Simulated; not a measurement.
# BGeH (singlet): wB97M-V, B2PLYP over a scan of the distance B2–H3, cc-pVTZ, part 2 of 3

Gaussian basis; cc-pVTZ, all electrons in the functionals, frozen cores in the correlation of double hybrids and RPA. Earlier steps stand in the parts before.

## 8. wB97M-V, 1.900 Å

The input, in.yaml:

```yaml
crystal:
  periodic: [false, false, false]
  atoms:
    - {symbol: Ge, position_ang: [0.000000, 0.000000, 1.941873]}
    - {symbol: B, position_ang: [0.000000, 0.000000, -0.020937]}
    - {symbol: H, position_ang: [0.000000, 0.000000, -1.920937]}
basis:
  gaussian: {orbitals: cc-pVTZ}
magnetization: {spin_polarized: true, initial_magnetization: 0}
hamiltonian: {xc: {name: wB97M-V}}
output: {orbitals: {seedname: orbitals}}
```

Command:

```
dft run in.yaml --threads 1 --pin off --events-out ev --progress --plain --max-ram 2393MiB
```

The program printed, cut to the lines that bear on the results:

```text
Functional definition: wB97M-V
  name "wB97M-V"
  cite "Mardirossian & Head-Gordon, J. Chem. Phys. 144, 214110 (2016) doi:10.1063/1.4952647"
  cite "Becke, J. Chem. Phys. 107, 8554 (1997) doi:10.1063/1.475007"
  cite "Vydrov & Van Voorhis, J. Chem. Phys. 133, 244103 (2010) doi:10.1063/1.3521275"
  # Of w^i u^j: cxij and so on, Table III.
[...]
  gx(w, u) = 1 - cx + cx01*u + cx10*w
[...]
      + integral(e_c_pw_mod_opposite_spin*gos(b97_w_opposite, b97_u_opposite)) + vv10(b, c)
679 factors; their error is unknown
131 factors; integrals over basis functions are off by at most 1.2e-4 eV
[...]
mean field -57202.67711536 eV, -2102.1596106222 hartree, gradient 2.5e-5 eV, S^2 1.002679; 5 other end points of the search recorded, 0 dependent functions left out
reference -57202.67715022 eV, -2102.1596119034 hartree; 19, 19 occupied and 68, 68 virtual orbitals, 679 factors
Total energy: -57202.67715022 eV, -2102.1596119034 hartree
```

It took 33 s on 1 thread of Arm Neoverse V2, shared host; peak memory 0.26 GiB.

From the report: ⟨S²⟩ of the determinant 1.003 (pure singlet: 0.00). The determinant is far from a pure spin state, so its energy mixes those of several spin states (harmless only where they are near-degenerate, as at dissociation).

From 1.188 Å: +232.4 kJ/mol.

## 9. wB97M-V, 2.151 Å

The input, in.yaml:

```yaml
crystal:
  periodic: [false, false, false]
  atoms:
    - {symbol: Ge, position_ang: [0.000000, 0.000000, -2.025540]}
    - {symbol: B, position_ang: [0.000000, 0.000000, -0.062730]}
    - {symbol: H, position_ang: [0.000000, 0.000000, 2.088270]}
basis:
  gaussian: {orbitals: cc-pVTZ}
magnetization: {spin_polarized: true, initial_magnetization: 0}
hamiltonian: {xc: {name: wB97M-V}}
output: {orbitals: {seedname: orbitals}}
```

Same command.

The program printed, cut to the lines that bear on the results:

```text
Functional definition: wB97M-V
  name "wB97M-V"
  cite "Mardirossian & Head-Gordon, J. Chem. Phys. 144, 214110 (2016) doi:10.1063/1.4952647"
  cite "Becke, J. Chem. Phys. 107, 8554 (1997) doi:10.1063/1.475007"
  cite "Vydrov & Van Voorhis, J. Chem. Phys. 133, 244103 (2010) doi:10.1063/1.3521275"
  # Of w^i u^j: cxij and so on, Table III.
[...]
  gx(w, u) = 1 - cx + cx01*u + cx10*w
[...]
      + integral(e_c_pw_mod_opposite_spin*gos(b97_w_opposite, b97_u_opposite)) + vv10(b, c)
679 factors; their error is unknown
131 factors; integrals over basis functions are off by at most 1.2e-4 eV
[...]
mean field -57201.76315760 eV, -2102.1260232941 hartree, gradient 1.3e-5 eV, S^2 1.002693; 6 other end points of the search recorded, 0 dependent functions left out
reference -57201.76319314 eV, -2102.1260246002 hartree; 19, 19 occupied and 68, 68 virtual orbitals, 679 factors
Total energy: -57201.76319314 eV, -2102.1260246002 hartree
```

Run time: 48 s. Hardware: 1 thread of Arm Neoverse V2, shared host; peak memory 0.31 GiB.

From the report: ⟨S²⟩ of the determinant 1.003 (pure singlet: 0.00). The determinant is far from a pure spin state, so its energy mixes those of several spin states (harmless only where they are near-degenerate, as at dissociation).

From 1.188 Å: +320.6 kJ/mol.

## 10. wB97M-V, 2.568 Å

The input, in.yaml:

```yaml
crystal:
  periodic: [false, false, false]
  atoms:
    - {symbol: Ge, position_ang: [0.000000, 0.000000, -2.164540]}
    - {symbol: B, position_ang: [0.000000, 0.000000, -0.201730]}
    - {symbol: H, position_ang: [0.000000, 0.000000, 2.366270]}
basis:
  gaussian: {orbitals: cc-pVTZ}
magnetization: {spin_polarized: true, initial_magnetization: 0}
hamiltonian: {xc: {name: wB97M-V}}
output: {forces: true, orbitals: {seedname: orbitals}}
```

The command is unchanged.

The program printed:

```text
Functional definition: wB97M-V
  name "wB97M-V"
  cite "Mardirossian & Head-Gordon, J. Chem. Phys. 144, 214110 (2016) doi:10.1063/1.4952647"
  cite "Becke, J. Chem. Phys. 107, 8554 (1997) doi:10.1063/1.475007"
  cite "Vydrov & Van Voorhis, J. Chem. Phys. 133, 244103 (2010) doi:10.1063/1.3521275"
  # Of w^i u^j: cxij and so on, Table III.
  parameter omega = 0.3/bohr
  parameter cx = 0.15
  parameter cx01 = 1.007
  parameter cx10 = 0.259
  parameter css00 = 0.443
  parameter css04 = -1.437
  parameter css10 = -4.535
  parameter css20 = -3.390
  parameter css43 = 4.278
  parameter cos00 = 1.000
  parameter cos10 = 1.358
  parameter cos20 = 2.924
  parameter cos21 = -8.812
  parameter cos60 = -1.390
  parameter cos61 = 9.142
  parameter b = 6.0
  parameter c = 0.01
  gx(w, u) = 1 - cx + cx01*u + cx10*w
  gss(w, u) = css00 + css04*u^4 + css10*w + css20*w^2 + css43*w^4*u^3
  gos(w, u) = cos00 + cos10*w + (cos20 + cos21*u)*w^2 + (cos60 + cos61*u)*w^6
  exchange = spin_sum(e_x_unif_sr(omega)*gx(b97_w, b97_u_x)) + cx*exact_x_sr(omega) + exact_x_lr(omega)
  correlation = spin_sum(e_c_pw_mod_same_spin*gss(b97_w, b97_u_same))
      + integral(e_c_pw_mod_opposite_spin*gos(b97_w_opposite, b97_u_opposite)) + vv10(b, c)
679 factors; their error is unknown
131 factors; integrals over basis functions are off by at most 1.2e-4 eV
mean field evaluation 1: about -57198.5598 eV, gradient 1.0e1 eV
mean field evaluation 2: about -57199.0943 eV, gradient 1.0e1 eV
mean field evaluation 4: about -57199.9310 eV, gradient 7.6e-1 eV
mean field evaluation 8: about -57200.0655 eV, gradient 1.9e-1 eV
mean field evaluation 16: about -57200.0656 eV, gradient 4.2e-5 eV
mean field evaluation 32: about -57200.8702 eV, gradient 2.3e-5 eV
mean field evaluation 64: about -57199.9803 eV, gradient 2.8e-4 eV
mean field evaluation 96: about -57197.5350 eV, gradient 8.7e0 eV
mean field evaluation 128: about -57200.8702 eV, gradient 3.5e-5 eV
mean field -57200.87021007 eV, -2102.0932080778 hartree, gradient 3.5e-5 eV, S^2 1.658453; 13 other end points of the search recorded, 0 dependent functions left out
the calculation of the forces begins
reference -57200.87024613 eV, -2102.0932094029 hartree; 19, 19 occupied and 68, 68 virtual orbitals, 679 factors
Total energy: -57200.87024613 eV, -2102.0932094029 hartree
Atom 0 at     0.000000     0.000000    -2.164540 Å, force     0.000000    -0.000000    -0.243457 eV/Å
Atom 1 at     0.000000     0.000000    -0.201730 Å, force    -0.000000     0.000000     1.329631 eV/Å
Atom 2 at     0.000000     0.000000     2.366270 Å, force     0.000000    -0.000000    -1.086175 eV/Å
Dipole moment:     0.000000     0.000000    -0.244055 e Å
```

It took 1.8 min on 1 thread of Arm Neoverse V2, shared host; peak memory 0.33 GiB.

From the report: ⟨S²⟩ of the determinant 1.658 (pure singlet: 0.00). The determinant is far from a pure spin state, so its energy mixes those of several spin states (harmless only where they are near-degenerate, as at dissociation).

From 1.188 Å: +406.8 kJ/mol.

## 11. wB97M-V, 3.202 Å

The input, in.yaml:

```yaml
crystal:
  periodic: [false, false, false]
  atoms:
    - {symbol: Ge, position_ang: [0.000000, 0.000000, -2.375873]}
    - {symbol: B, position_ang: [0.000000, 0.000000, -0.413063]}
    - {symbol: H, position_ang: [0.000000, 0.000000, 2.788937]}
basis:
  gaussian: {orbitals: cc-pVTZ}
magnetization: {spin_polarized: true, initial_magnetization: 0}
hamiltonian: {xc: {name: wB97M-V}}
output: {orbitals: {seedname: orbitals}}
```

The command is unchanged.

The program printed, cut to the lines that bear on the results:

```text
Functional definition: wB97M-V
  name "wB97M-V"
  cite "Mardirossian & Head-Gordon, J. Chem. Phys. 144, 214110 (2016) doi:10.1063/1.4952647"
  cite "Becke, J. Chem. Phys. 107, 8554 (1997) doi:10.1063/1.475007"
  cite "Vydrov & Van Voorhis, J. Chem. Phys. 133, 244103 (2010) doi:10.1063/1.3521275"
  # Of w^i u^j: cxij and so on, Table III.
[...]
  gx(w, u) = 1 - cx + cx01*u + cx10*w
[...]
      + integral(e_c_pw_mod_opposite_spin*gos(b97_w_opposite, b97_u_opposite)) + vv10(b, c)
679 factors; their error is unknown
131 factors; integrals over basis functions are off by at most 1.2e-4 eV
[...]
mean field -57200.56145064 eV, -2102.0818613781 hartree, gradient 1.5e-5 eV, S^2 1.951598; 10 other end points of the search recorded, 0 dependent functions left out
reference -57200.56148770 eV, -2102.0818627400 hartree; 19, 19 occupied and 68, 68 virtual orbitals, 679 factors
Total energy: -57200.56148770 eV, -2102.0818627400 hartree
```

It took 1.8 min on 1 thread of Arm Neoverse V2, shared host; peak memory 0.31 GiB.

From the report: ⟨S²⟩ of the determinant 1.952 (pure singlet: 0.00). The determinant is far from a pure spin state, so its energy mixes those of several spin states (harmless only where they are near-degenerate, as at dissociation).

From 1.188 Å: +436.6 kJ/mol.

## 12. B2PLYP, 0.957 Å

The input, in.yaml:

```yaml
crystal:
  periodic: [false, false, false]
  atoms:
    - {symbol: Ge, position_ang: [0.000000, 0.000000, 1.627540]}
    - {symbol: B, position_ang: [0.000000, 0.000000, -0.335270]}
    - {symbol: H, position_ang: [0.000000, 0.000000, -1.292270]}
basis:
  gaussian: {orbitals: cc-pVTZ}
magnetization: {spin_polarized: true, initial_magnetization: 0}
hamiltonian: {xc: {name: B2PLYP}}
correlation: {electrons: outside_noble_gas}
```

Launched as before.

The program printed, cut to the lines that bear on the results:

```text
Functional definition: B2PLYP
  name "B2PLYP"
  cite "Grimme, J. Chem. Phys. 124, 034108 (2006) doi:10.1063/1.2148954"
  cite "Becke, Phys. Rev. A 38, 3098 (1988) doi:10.1103/PhysRevA.38.3098"
  cite "Lee, Yang & Parr, Phys. Rev. B 37, 785 (1988) doi:10.1103/PhysRevB.37.785"
[...]
535 factors; integrals over basis functions are off by at most 1.6e-3 eV
[...]
mean field -57194.34771377 eV, -2101.8535107599 hartree, gradient 2.1e-6 eV, S^2 1.007587; 8 other end points of the search recorded, 0 dependent functions left out
15 core orbitals not correlated: weight in the atoms' cores, before any rotation towards them, 0.999 or more for the frozen orbitals, at most 0.000 for the correlated occupied ones
reference -57194.34783275 eV, -2101.8535151323 hartree; 4, 4 occupied and 68, 68 virtual orbitals, 535 factors
second order -5.30795850 eV of doubles, -0.00000000 eV of singles
Total energy: -57195.78098155 eV, -2101.9061823791 hartree
```

Run time: 12 s. Hardware: 1 thread of Arm Neoverse V2, shared host.

From the report: ⟨S²⟩ of the determinant 1.008 (pure singlet: 0.00). The determinant is far from a pure spin state, so its energy mixes those of several spin states (harmless only where they are near-degenerate, as at dissociation).

## 13. B2PLYP, 1.075 Å

The input, in.yaml:

```yaml
crystal:
  periodic: [false, false, false]
  atoms:
    - {symbol: Ge, position_ang: [0.000000, 0.000000, 1.666873]}
    - {symbol: B, position_ang: [0.000000, 0.000000, -0.295937]}
    - {symbol: H, position_ang: [0.000000, 0.000000, -1.370937]}
basis:
  gaussian: {orbitals: cc-pVTZ}
magnetization: {spin_polarized: true, initial_magnetization: 0}
hamiltonian: {xc: {name: B2PLYP}}
correlation: {electrons: outside_noble_gas}
```

The command is unchanged.

The program printed, cut to the lines that bear on the results:

```text
Functional definition: B2PLYP
  name "B2PLYP"
  cite "Grimme, J. Chem. Phys. 124, 034108 (2006) doi:10.1063/1.2148954"
  cite "Becke, Phys. Rev. A 38, 3098 (1988) doi:10.1103/PhysRevA.38.3098"
  cite "Lee, Yang & Parr, Phys. Rev. B 37, 785 (1988) doi:10.1103/PhysRevB.37.785"
[...]
537 factors; integrals over basis functions are off by at most 1.5e-3 eV
[...]
mean field -57195.12157116 eV, -2101.8819494942 hartree, gradient 1.6e-6 eV, S^2 1.007627; 6 other end points of the search recorded, 0 dependent functions left out
15 core orbitals not correlated: weight in the atoms' cores, before any rotation towards them, 0.999 or more for the frozen orbitals, at most 0.000 for the correlated occupied ones
reference -57195.12169131 eV, -2101.8819539097 hartree; 4, 4 occupied and 68, 68 virtual orbitals, 537 factors
second order -5.32254076 eV of doubles, -0.00000000 eV of singles
Total energy: -57196.55877731 eV, -2101.9347658463 hartree
```

Wall time 12 s (1 thread of Arm Neoverse V2, shared host).

From the report: ⟨S²⟩ of the determinant 1.008 (pure singlet: 0.00). The determinant is far from a pure spin state, so its energy mixes those of several spin states (harmless only where they are near-degenerate, as at dissociation).

## 14. B2PLYP, 1.188 Å

The input, in.yaml:

```yaml
crystal:
  periodic: [false, false, false]
  atoms:
    - {symbol: Ge, position_ang: [0.000000, 0.000000, 1.704490]}
    - {symbol: B, position_ang: [0.000000, 0.000000, -0.258320]}
    - {symbol: H, position_ang: [0.000000, 0.000000, -1.446169]}
basis:
  gaussian: {orbitals: cc-pVTZ}
magnetization: {spin_polarized: true, initial_magnetization: 0}
hamiltonian: {xc: {name: B2PLYP}}
correlation: {electrons: outside_noble_gas}
```

The command is unchanged.

The program printed, cut to the lines that bear on the results:

```text
Functional definition: B2PLYP
  name "B2PLYP"
  cite "Grimme, J. Chem. Phys. 124, 034108 (2006) doi:10.1063/1.2148954"
  cite "Becke, Phys. Rev. A 38, 3098 (1988) doi:10.1103/PhysRevA.38.3098"
  cite "Lee, Yang & Parr, Phys. Rev. B 37, 785 (1988) doi:10.1103/PhysRevB.37.785"
[...]
539 factors; integrals over basis functions are off by at most 1.7e-3 eV
[...]
mean field -57195.28364097 eV, -2101.8879054500 hartree, gradient 1.4e-6 eV, S^2 1.007672; 8 other end points of the search recorded, 0 dependent functions left out
15 core orbitals not correlated: weight in the atoms' cores, before any rotation towards them, 0.999 or more for the frozen orbitals, at most 0.000 for the correlated occupied ones
reference -57195.28376169 eV, -2101.8879098864 hartree; 4, 4 occupied and 68, 68 virtual orbitals, 539 factors
second order -5.35114249 eV of doubles, -0.00000000 eV of singles
Total energy: -57196.72857016 eV, -2101.9410056184 hartree
```

Run time: 12 s. Hardware: 1 thread of Arm Neoverse V2, shared host.

From the report: ⟨S²⟩ of the determinant 1.008 (pure singlet: 0.00). The determinant is far from a pure spin state, so its energy mixes those of several spin states (harmless only where they are near-degenerate, as at dissociation).

## 15. B2PLYP, 1.321 Å

The input, in.yaml:

```yaml
crystal:
  periodic: [false, false, false]
  atoms:
    - {symbol: Ge, position_ang: [0.000000, 0.000000, 1.748873]}
    - {symbol: B, position_ang: [0.000000, 0.000000, -0.213937]}
    - {symbol: H, position_ang: [0.000000, 0.000000, -1.534937]}
basis:
  gaussian: {orbitals: cc-pVTZ}
magnetization: {spin_polarized: true, initial_magnetization: 0}
hamiltonian: {xc: {name: B2PLYP}}
correlation: {electrons: outside_noble_gas}
```

Launched as before.

The program printed, cut to the lines that bear on the results:

```text
Functional definition: B2PLYP
  name "B2PLYP"
  cite "Grimme, J. Chem. Phys. 124, 034108 (2006) doi:10.1063/1.2148954"
  cite "Becke, Phys. Rev. A 38, 3098 (1988) doi:10.1103/PhysRevA.38.3098"
  cite "Lee, Yang & Parr, Phys. Rev. B 37, 785 (1988) doi:10.1103/PhysRevB.37.785"
[...]
543 factors; integrals over basis functions are off by at most 1.3e-3 eV
[...]
mean field -57195.07360643 eV, -2101.8801868230 hartree, gradient 1.4e-6 eV, S^2 1.007729; 8 other end points of the search recorded, 0 dependent functions left out
15 core orbitals not correlated: weight in the atoms' cores, before any rotation towards them, 0.999 or more for the frozen orbitals, at most 0.000 for the correlated occupied ones
reference -57195.07372731 eV, -2101.8801912654 hartree; 4, 4 occupied and 68, 68 virtual orbitals, 543 factors
second order -5.40242681 eV of doubles, -0.00000000 eV of singles
Total energy: -57196.53238255 eV, -2101.9337958567 hartree
```

Run time: 13 s. Hardware: 1 thread of Arm Neoverse V2, shared host.

From the report: ⟨S²⟩ of the determinant 1.008 (pure singlet: 0.00). The determinant is far from a pure spin state, so its energy mixes those of several spin states (harmless only where they are near-degenerate, as at dissociation).

From 1.188 Å: +18.9 kJ/mol.

## 16. B2PLYP, 1.431 Å

The input, in.yaml:

```yaml
crystal:
  periodic: [false, false, false]
  atoms:
    - {symbol: Ge, position_ang: [0.000000, 0.000000, 1.785540]}
    - {symbol: B, position_ang: [0.000000, 0.000000, -0.177270]}
    - {symbol: H, position_ang: [0.000000, 0.000000, -1.608270]}
basis:
  gaussian: {orbitals: cc-pVTZ}
magnetization: {spin_polarized: true, initial_magnetization: 0}
hamiltonian: {xc: {name: B2PLYP}}
correlation: {electrons: outside_noble_gas}
```

Launched as before.

The program printed, cut to the lines that bear on the results:

```text
Functional definition: B2PLYP
  name "B2PLYP"
  cite "Grimme, J. Chem. Phys. 124, 034108 (2006) doi:10.1063/1.2148954"
  cite "Becke, Phys. Rev. A 38, 3098 (1988) doi:10.1103/PhysRevA.38.3098"
  cite "Lee, Yang & Parr, Phys. Rev. B 37, 785 (1988) doi:10.1103/PhysRevB.37.785"
[...]
541 factors; integrals over basis functions are off by at most 1.3e-3 eV
[...]
mean field -57194.72378058 eV, -2101.8673309602 hartree, gradient 1.6e-6 eV, S^2 1.007777; 6 other end points of the search recorded, 0 dependent functions left out
15 core orbitals not correlated: weight in the atoms' cores, before any rotation towards them, 0.999 or more for the frozen orbitals, at most 0.000 for the correlated occupied ones
reference -57194.72390178 eV, -2101.8673354142 hartree; 4, 4 occupied and 68, 68 virtual orbitals, 541 factors
second order -5.45788659 eV of doubles, -0.00000000 eV of singles
Total energy: -57196.19753116 eV, -2101.9214902951 hartree
```

It took 12 s on 1 thread of Arm Neoverse V2, shared host.

From the report: ⟨S²⟩ of the determinant 1.008 (pure singlet: 0.00). The determinant is far from a pure spin state, so its energy mixes those of several spin states (harmless only where they are near-degenerate, as at dissociation).

From 1.188 Å: +51.2 kJ/mol.

[end of part 2 of 3]
